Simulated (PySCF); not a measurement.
# CI₄: fields and orbitals, part 3 of 3

Aim: take CI₄ and analyse its density (charges, bond critical points, surface potential), see where an electron leaves and enters and measure its response to a uniform field.

PySCF 2.14.0; Gaussian basis, gas phase.

### Step 5. Response to an electric field (PBE/def2-tzvp)

Input file input.py:

```python
import numpy as np
from pyscf import gto, scf, dft
from pyscf.scf import atom_ks, atom_hf
from scipy.linalg import block_diag

def solve(mol, dm0=None, hcore=None):
    mf = (dft.UKS if mol.spin else dft.RKS)(mol, xc='pbe')
    mf.grids.level = 3
    mf = mf.density_fit(auxbasis='def2-universal-jkfit')
    mf.conv_tol, mf.max_cycle = 1e-8, 80
    if hcore is not None:
        mf.get_hcore = lambda *args: hcore
    mf.kernel(dm0)
    if not mf.converged:
        mf = mf.newton().run(mf.mo_coeff, mf.mo_occ, max_cycle=30)
    assert mf.converged, 'SCF not converged'
    return mf

mol = gto.M(atom='''
I     -0.07074     1.25284     1.77028
C     -0.00001    -0.00001     0.00012
I      0.07074     1.25284    -1.77029
I      1.77049    -1.25284     0.07073
I     -1.77049    -1.25284    -0.07074
''', basis='def2-tzvp', ecp={'I': 'def2-tzvp'}, charge=0, spin=0, verbose=4)
field = np.array([0.004, 0.0, 0.0])  # atomic units
mol.set_common_orig(mol.atom_charges() @ mol.atom_coords() / mol.atom_charges().sum())
mf = solve(mol)
out = dict(dm0=mf.make_rdm1(), d0=mf.dip_moment(unit='AU'), e0=mf.e_tot)
for name, sign in (('p', 1), ('m', -1)):
    h = mf.get_hcore() + sign * np.einsum('x,xij->ij', field, mol.intor('int1e_r'))
    mi = solve(mol, mf.make_rdm1(), h)
    out.update({'dm' + name: mi.make_rdm1(), 'd' + name: mi.dip_moment(unit='AU'), 'e' + name: mi.e_tot})
# spherically averaged free atoms, for the promolecule
atom_ks.AtomSphAverageRKS.init_guess_by_vsap = lambda self, mol=None: self.init_guess_by_minao(mol)  # core potentials
atm = atom_ks.get_atm_nrks(mol, xc='pbe')
pro = block_diag(*[(atm[a[0]][2] * atm[a[0]][3]) @ atm[a[0]][2].T for a in mol._atom])
np.savez('result.npz', pro=pro, **out)
```

Run with:

```console
$ OMP_NUM_THREADS=1 python input.py
```

The program printed:

```text
[ENV] PYSCF_TMPDIR <dir>
[ENV] PYSCF_MAX_MEMORY 2200
[INPUT] verbose = 4
[INPUT] num. atoms = 5
[INPUT] num. electrons = 106
[INPUT] charge = 0
[INPUT] spin (= nelec alpha-beta = 2S) = 0
[INPUT] symmetry False subgroup None
[INPUT] Mole.unit = angstrom
[INPUT] Symbol           X                Y                Z      unit          X                Y                Z       unit  Magmom
[INPUT]  1 I     -0.070740000000   1.252840000000   1.770280000000 AA   -0.133679226052   2.367524477900   3.345344363795 Bohr   0.0
[INPUT]  2 C     -0.000010000000  -0.000010000000   0.000120000000 AA   -0.000018897261  -0.000018897261   0.000226767135 Bohr   0.0
[INPUT]  3 I      0.070740000000   1.252840000000  -1.770290000000 AA    0.133679226052   2.367524477900  -3.345363261056 Bohr   0.0
[INPUT]  4 I      1.770490000000  -1.252840000000   0.070730000000 AA    3.345741206281  -2.367524477900   0.133660328790 Bohr   0.0
[INPUT]  5 I     -1.770490000000  -1.252840000000  -0.070740000000 AA   -3.345741206281  -2.367524477900  -0.133679226052 Bohr   0.0

nuclear repulsion = 706.317850881946
number of shells = 75
number of NR pGTOs = 426
number of NR cGTOs = 231
basis = def2-tzvp
ecp = {'I': 'def2-tzvp'}

******** <class 'pyscf.df.df_jk.DFRKS'> ********
method = DFRKS
initial guess = minao
damping factor = 0
level_shift factor = 0
DIIS = <class 'pyscf.scf.diis.CDIIS'>
diis_start_cycle = 1
diis_space = 8
diis_damp = 0
SCF conv_tol = 1e-08
SCF conv_tol_grad = None
SCF max_cycles = 80
direct_scf = False
XC library pyscf.dft.libxc version 7.0.0
    S. Lehtola, C. Steigemann, M. J.T. Oliveira, and M. A.L. Marques.,  SoftwareX 7, 1–5 (2018)
XC functionals = pbe
    J. P. Perdew, K. Burke, and M. Ernzerhof.,  Phys. Rev. Lett. 77, 3865 (1996)
    J. P. Perdew, K. Burke, and M. Ernzerhof.,  Phys. Rev. Lett. 78, 1396 (1997)
    J. P. Perdew, K. Burke, and M. Ernzerhof.,  Phys. Rev. Lett. 77, 3865 (1996)
    J. P. Perdew, K. Burke, and M. Ernzerhof.,  Phys. Rev. Lett. 78, 1396 (1997)
radial grids:
    Treutler-Ahlrichs [JCP 102, 346 (1995); DOI:10.1063/1.469408] (M4) radial grids

becke partition: Becke, JCP 88, 2547 (1988); DOI:10.1063/1.454033
pruning grids: <function nwchem_prune at 0xe2a1c2597600>
grids dens level: 3
symmetrized grids: False
atomic radii adjust function: <function treutler_atomic_radii_adjust at 0xe2a1c25d0540>
small_rho_cutoff = 0
Set gradient conv threshold to 0.0001
Initial guess from minao.
tot grids = 101952
init E= -1059.34724981245
  HOMO = -1.70656449102233  LUMO = -1.58411454304063  gap/eV = 3.33203
cycle= 1 E= -1222.03338791053  delta_E= -163  |g|= 7.09  |ddm|= 38.4
  HOMO = 0.0552394168182866  LUMO = 0.089094424587703  gap/eV = 0.92124
cycle= 2 E= -1219.83782379222  delta_E=  2.2  |g|= 8.22  |ddm|= 18.6
  HOMO = -0.309671188369477  LUMO = -0.225196296372497  gap/eV = 2.29868
cycle= 3 E= -1228.64504828683  delta_E= -8.81  |g|= 0.985  |ddm|= 9.38
  HOMO = -0.205600706857627  LUMO = -0.107877218073121  gap/eV = 2.65919
cycle= 4 E= -1228.25149029839  delta_E= 0.394  |g|= 1.71  |ddm|= 1.91
  HOMO = -0.217776647773937  LUMO = -0.162292036420096  gap/eV = 1.50981
cycle= 5 E= -1228.73259304767  delta_E= -0.481  |g|= 0.637  |ddm|= 1.35
  HOMO = -0.220516225250746  LUMO = -0.149496680657903  gap/eV = 1.93254
cycle= 6 E= -1228.83070406646  delta_E= -0.0981  |g|= 0.0523  |ddm|= 0.438
  HOMO = -0.229399296905202  LUMO = -0.158146302126262  gap/eV = 1.93889
cycle= 7 E= -1228.83142833411  delta_E= -0.000724  |g|= 0.0172  |ddm|= 0.115
  HOMO = -0.228197740019424  LUMO = -0.156735050845141  gap/eV = 1.94460
cycle= 8 E= -1228.83150939749  delta_E= -8.11e-05  |g|= 0.00069  |ddm|= 0.0202
  HOMO = -0.228144057315814  LUMO = -0.156706558890853  gap/eV = 1.94391
cycle= 9 E= -1228.83150950333  delta_E= -1.06e-07  |g|= 0.000196  |ddm|= 0.00105
  HOMO = -0.228150872088889  LUMO = -0.15670855528953  gap/eV = 1.94404
cycle= 10 E= -1228.83150950899  delta_E= -5.66e-09  |g|= 0.000122  |ddm|= 0.00038
  HOMO = -0.228154418256333  LUMO = -0.156710783903742  gap/eV = 1.94408
cycle= 11 E= -1228.83150951281  delta_E= -3.82e-09  |g|= 5.26e-06  |ddm|= 0.00016
  HOMO = -0.228154370613425  LUMO = -0.156710579411882  gap/eV = 1.94408
Extra cycle  E= -1228.8315095128  delta_E= 1.14e-11  |g|= 8.75e-06  |ddm|= 1.39e-05
converged SCF energy = -1228.8315095128
Dipole moment(X, Y, Z, A.U.): -0.00002,  0.00019,  0.00023

******** <class 'pyscf.df.df_jk.DFRKS'> ********
method = DFRKS
initial guess = minao
damping factor = 0
level_shift factor = 0
DIIS = <class 'pyscf.scf.diis.CDIIS'>
diis_start_cycle = 1
diis_space = 8
diis_damp = 0
SCF conv_tol = 1e-08
SCF conv_tol_grad = None
SCF max_cycles = 80
direct_scf = False
XC library pyscf.dft.libxc version 7.0.0
    S. Lehtola, C. Steigemann, M. J.T. Oliveira, and M. A.L. Marques.,  SoftwareX 7, 1–5 (2018)
XC functionals = pbe
    J. P. Perdew, K. Burke, and M. Ernzerhof.,  Phys. Rev. Lett. 77, 3865 (1996)
    J. P. Perdew, K. Burke, and M. Ernzerhof.,  Phys. Rev. Lett. 78, 1396 (1997)
    J. P. Perdew, K. Burke, and M. Ernzerhof.,  Phys. Rev. Lett. 77, 3865 (1996)
    J. P. Perdew, K. Burke, and M. Ernzerhof.,  Phys. Rev. Lett. 78, 1396 (1997)
radial grids:
    Treutler-Ahlrichs [JCP 102, 346 (1995); DOI:10.1063/1.469408] (M4) radial grids

becke partition: Becke, JCP 88, 2547 (1988); DOI:10.1063/1.454033
pruning grids: <function nwchem_prune at 0xe2a1c2597600>
grids dens level: 3
symmetrized grids: False
atomic radii adjust function: <function treutler_atomic_radii_adjust at 0xe2a1c25d0540>
small_rho_cutoff = 0
Overwritten attributes  get_hcore  of <class 'pyscf.df.df_jk.DFRKS'>
Set gradient conv threshold to 0.0001
tot grids = 101952
init E= -1228.83150943912
  HOMO = -0.222276287830765  LUMO = -0.157450721741958  gap/eV = 1.76399
cycle= 1 E= -1228.83028640338  delta_E= 0.00122  |g|= 0.086  |ddm|= 0.278
  HOMO = -0.224728259214289  LUMO = -0.157018902079921  gap/eV = 1.84247
cycle= 2 E= -1228.82441116947  delta_E= 0.00588  |g|= 0.174  |ddm|= 0.338
  HOMO = -0.226287466281723  LUMO = -0.156996042594278  gap/eV = 1.88552
cycle= 3 E= -1228.83263039668  delta_E= -0.00822  |g|= 0.00999  |ddm|= 0.21
  HOMO = -0.226146882820978  LUMO = -0.156957429958087  gap/eV = 1.88274
cycle= 4 E= -1228.83265543379  delta_E= -2.5e-05  |g|= 0.00243  |ddm|= 0.0123
  HOMO = -0.22602830881099  LUMO = -0.157021098318975  gap/eV = 1.87778
cycle= 5 E= -1228.83265728004  delta_E= -1.85e-06  |g|= 0.00111  |ddm|= 0.00479
  HOMO = -0.226015816576307  LUMO = -0.156974160210893  gap/eV = 1.87872
cycle= 6 E= -1228.83265745946  delta_E= -1.79e-07  |g|= 0.000659  |ddm|= 0.00112
  HOMO = -0.226033868153312  LUMO = -0.156991672070028  gap/eV = 1.87873
cycle= 7 E= -1228.83265756062  delta_E= -1.01e-07  |g|= 3.91e-05  |ddm|= 0.000583
  HOMO = -0.226031823140433  LUMO = -0.156991216462682  gap/eV = 1.87869
cycle= 8 E= -1228.83265756101  delta_E= -3.91e-10  |g|= 1.36e-05  |ddm|= 7.12e-05
  HOMO = -0.226032425586572  LUMO = -0.156991987709965  gap/eV = 1.87869
Extra cycle  E= -1228.83265756083  delta_E= 1.82e-10  |g|= 2.97e-05  |ddm|= 5.28e-05
converged SCF energy = -1228.83265756083
Dipole moment(X, Y, Z, A.U.):  0.57421,  0.00116,  0.00021

******** <class 'pyscf.df.df_jk.DFRKS'> ********
method = DFRKS
initial guess = minao
damping factor = 0
level_shift factor = 0
DIIS = <class 'pyscf.scf.diis.CDIIS'>
diis_start_cycle = 1
diis_space = 8
diis_damp = 0
SCF conv_tol = 1e-08
SCF conv_tol_grad = None
SCF max_cycles = 80
direct_scf = False
XC library pyscf.dft.libxc version 7.0.0
    S. Lehtola, C. Steigemann, M. J.T. Oliveira, and M. A.L. Marques.,  SoftwareX 7, 1–5 (2018)
XC functionals = pbe
    J. P. Perdew, K. Burke, and M. Ernzerhof.,  Phys. Rev. Lett. 77, 3865 (1996)
    J. P. Perdew, K. Burke, and M. Ernzerhof.,  Phys. Rev. Lett. 78, 1396 (1997)
    J. P. Perdew, K. Burke, and M. Ernzerhof.,  Phys. Rev. Lett. 77, 3865 (1996)
    J. P. Perdew, K. Burke, and M. Ernzerhof.,  Phys. Rev. Lett. 78, 1396 (1997)
radial grids:
    Treutler-Ahlrichs [JCP 102, 346 (1995); DOI:10.1063/1.469408] (M4) radial grids

becke partition: Becke, JCP 88, 2547 (1988); DOI:10.1063/1.454033
pruning grids: <function nwchem_prune at 0xe2a1c2597600>
grids dens level: 3
symmetrized grids: False
atomic radii adjust function: <function treutler_atomic_radii_adjust at 0xe2a1c25d0540>
small_rho_cutoff = 0
Set gradient conv threshold to 0.0001
tot grids = 101952
init E= -1228.83150958649
  HOMO = -0.222277212132854  LUMO = -0.157450893934611  gap/eV = 1.76401
cycle= 1 E= -1228.83028658397  delta_E= 0.00122  |g|= 0.086  |ddm|= 0.278
  HOMO = -0.224727640196297  LUMO = -0.15701904812237  gap/eV = 1.84244
cycle= 2 E= -1228.82441147822  delta_E= 0.00588  |g|= 0.174  |ddm|= 0.338
  HOMO = -0.22628801268566  LUMO = -0.156995906750566  gap/eV = 1.88553
cycle= 3 E= -1228.83263052865  delta_E= -0.00822  |g|= 0.00999  |ddm|= 0.21
  HOMO = -0.226147649317415  LUMO = -0.156957984775564  gap/eV = 1.88275
cycle= 4 E= -1228.83265556911  delta_E= -2.5e-05  |g|= 0.00242  |ddm|= 0.0123
  HOMO = -0.226028540406243  LUMO = -0.15702049664659  gap/eV = 1.87780
cycle= 5 E= -1228.83265742281  delta_E= -1.85e-06  |g|= 0.00109  |ddm|= 0.00479
  HOMO = -0.22601650933246  LUMO = -0.156974021511541  gap/eV = 1.87874
cycle= 6 E= -1228.83265758808  delta_E= -1.65e-07  |g|= 0.000666  |ddm|= 0.00111
  HOMO = -0.226034501898729  LUMO = -0.156991784674593  gap/eV = 1.87875
cycle= 7 E= -1228.83265769141  delta_E= -1.03e-07  |g|= 3.91e-05  |ddm|= 0.000583
  HOMO = -0.226032455377582  LUMO = -0.15699132429126  gap/eV = 1.87870
cycle= 8 E= -1228.83265769179  delta_E= -3.86e-10  |g|= 1.36e-05  |ddm|= 7.12e-05
  HOMO = -0.226033058607024  LUMO = -0.156992096570965  gap/eV = 1.87870
Extra cycle  E= -1228.8326576916  delta_E= 1.88e-10  |g|= 2.97e-05  |ddm|= 5.28e-05
converged SCF energy = -1228.8326576916
Dipole moment(X, Y, Z, A.U.): -0.57424,  0.00116,  0.00020
Spherically averaged atomic KS for {'C', 'I'}

******** <class 'pyscf.scf.atom_ks.AtomSphAverageRKS'> ********
method = AtomSphAverageRKS
initial guess = vsap
damping factor = 0
level_shift factor = 0
diis_start_cycle = 1
diis_space = 12
SCF conv_tol = 1e-09
SCF conv_tol_grad = None
SCF max_cycles = 50
direct_scf = True
direct_scf_tol = 1e-13
XC library pyscf.dft.libxc version 7.0.0
    S. Lehtola, C. Steigemann, M. J.T. Oliveira, and M. A.L. Marques.,  SoftwareX 7, 1–5 (2018)
XC functionals = pbe
    J. P. Perdew, K. Burke, and M. Ernzerhof.,  Phys. Rev. Lett. 77, 3865 (1996)
    J. P. Perdew, K. Burke, and M. Ernzerhof.,  Phys. Rev. Lett. 78, 1396 (1997)
    J. P. Perdew, K. Burke, and M. Ernzerhof.,  Phys. Rev. Lett. 77, 3865 (1996)
    J. P. Perdew, K. Burke, and M. Ernzerhof.,  Phys. Rev. Lett. 78, 1396 (1997)
radial grids:
    Treutler-Ahlrichs [JCP 102, 346 (1995); DOI:10.1063/1.469408] (M4) radial grids

becke partition: Becke, JCP 88, 2547 (1988); DOI:10.1063/1.454033
pruning grids: <function nwchem_prune at 0xe2a1c2597600>
grids dens level: 3
symmetrized grids: False
atomic radii adjust function: <function treutler_atomic_radii_adjust at 0xe2a1c25d0540>
User specified grid scheme (100, 434)
small_rho_cutoff = 0
Set gradient conv threshold to 3.16228e-05
tot grids = 22968
init E= 450.567556382662
cycle= 1 E= 410.222403316021  delta_E= -40.3  |g|=    0  |ddm|= 18.3
cycle= 2 E= 410.326272528904  delta_E= 0.104  |g|=    0  |ddm|= 8.63
cycle= 3 E= 408.662085244678  delta_E= -1.66  |g|=    0  |ddm|= 3.94
cycle= 4 E= 408.660738812469  delta_E= -0.00135  |g|=    0  |ddm|= 0.388
cycle= 5 E= 408.659448329541  delta_E= -0.00129  |g|=    0  |ddm|= 0.197
cycle= 6 E= 408.659426179134  delta_E= -2.22e-05  |g|=    0  |ddm|= 0.091
cycle= 7 E= 408.659273010078  delta_E= -0.000153  |g|=    0  |ddm|= 0.0457
cycle= 8 E= 408.659272982866  delta_E= -2.72e-08  |g|=    0  |ddm|= 0.00316
cycle= 9 E= 408.65927281274  delta_E= -1.7e-07  |g|=    0  |ddm|= 0.00155
cycle= 10 E= 408.659272812682  delta_E= -5.76e-11  |g|=    0  |ddm|= 0.000113
Extra cycle  E= 408.659272812647  delta_E= -3.54e-11  |g|=    0  |ddm|= 0.000108
Atomic HF for atom  I  converged. SCF energy = 408.659272812647

******** <class 'pyscf.scf.atom_ks.AtomSphAverageRKS'> ********
method = AtomSphAverageRKS
initial guess = vsap
damping factor = 0
level_shift factor = 0
diis_start_cycle = 1
diis_space = 12
SCF conv_tol = 1e-09
SCF conv_tol_grad = None
SCF max_cycles = 50
direct_scf = True
direct_scf_tol = 1e-13
XC library pyscf.dft.libxc version 7.0.0
    S. Lehtola, C. Steigemann, M. J.T. Oliveira, and M. A.L. Marques.,  SoftwareX 7, 1–5 (2018)
XC functionals = pbe
    J. P. Perdew, K. Burke, and M. Ernzerhof.,  Phys. Rev. Lett. 77, 3865 (1996)
    J. P. Perdew, K. Burke, and M. Ernzerhof.,  Phys. Rev. Lett. 78, 1396 (1997)
    J. P. Perdew, K. Burke, and M. Ernzerhof.,  Phys. Rev. Lett. 77, 3865 (1996)
    J. P. Perdew, K. Burke, and M. Ernzerhof.,  Phys. Rev. Lett. 78, 1396 (1997)
radial grids:
    Treutler-Ahlrichs [JCP 102, 346 (1995); DOI:10.1063/1.469408] (M4) radial grids

becke partition: Becke, JCP 88, 2547 (1988); DOI:10.1063/1.454033
pruning grids: <function nwchem_prune at 0xe2a1c2597600>
grids dens level: 3
symmetrized grids: False
atomic radii adjust function: <function treutler_atomic_radii_adjust at 0xe2a1c25d0540>
User specified grid scheme (100, 434)
small_rho_cutoff = 0
Set gradient conv threshold to 3.16228e-05
tot grids = 24752
init E= 668.586223729525
cycle= 1 E= 668.579125106666  delta_E= -0.0071  |g|=    0  |ddm|= 0.297
cycle= 2 E= 668.576587394461  delta_E= -0.00254  |g|=    0  |ddm|= 0.214
cycle= 3 E= 668.572741614213  delta_E= -0.00385  |g|=    0  |ddm|= 0.107
cycle= 4 E= 668.572715288567  delta_E= -2.63e-05  |g|=    0  |ddm|= 0.0228
cycle= 5 E= 668.572670490325  delta_E= -4.48e-05  |g|=    0  |ddm|= 0.0114
cycle= 6 E= 668.572670221344  delta_E= -2.69e-07  |g|=    0  |ddm|= 0.00232
cycle= 7 E= 668.572669757756  delta_E= -4.64e-07  |g|=    0  |ddm|= 0.00116
cycle= 8 E= 668.572669755013  delta_E= -2.74e-09  |g|=    0  |ddm|= 0.000234
cycle= 9 E= 668.572669750243  delta_E= -4.77e-09  |g|=    0  |ddm|= 9.45e-05
cycle= 10 E= 668.572669750209  delta_E= -3.46e-11  |g|=    0  |ddm|= 5.96e-06
Extra cycle  E= 668.572669750207  delta_E= -1.93e-12  |g|=    0  |ddm|= 6.36e-06
Atomic HF for atom  C  converged. SCF energy = 668.572669750207
```

Run time: 2.4 min. Hardware: 1 thread of Arm Neoverse V1, shared host; peak memory 0.78 GiB.

### Step 6. Analysis of result.npz

Change of the density in a field of 0.21 V/Å.

The induced dipole is 1.46 D (along the field); α along this axis, from the fields in both directions, is 144 bohr³ (21.3 Å³).

Electrons gather most on I5 (Hirshfeld charge changes by −0.037 e) and leave I4 most (+0.037 e); 0.101 electrons are displaced in all.

### Step 7. What came out

This closing draws on all 3 parts.

| quantity | value |
| --- | --- |
| dipole moment (PBE/def2-tzvp) | 0.00 D |
| HOMO, LUMO (PBE/def2-tzvp) | -6.21, -4.26 eV |
| polarisability along the field (PBE/def2-tzvp) | 143.6 bohr³ |

What this shows: At PBE/def2-tzvp: The highest Hirshfeld charge is on I1, I3, I4 and I5 (+0.01 e), the lowest on C2 (−0.06 e). All values hold at the given geometry, in the gas phase.
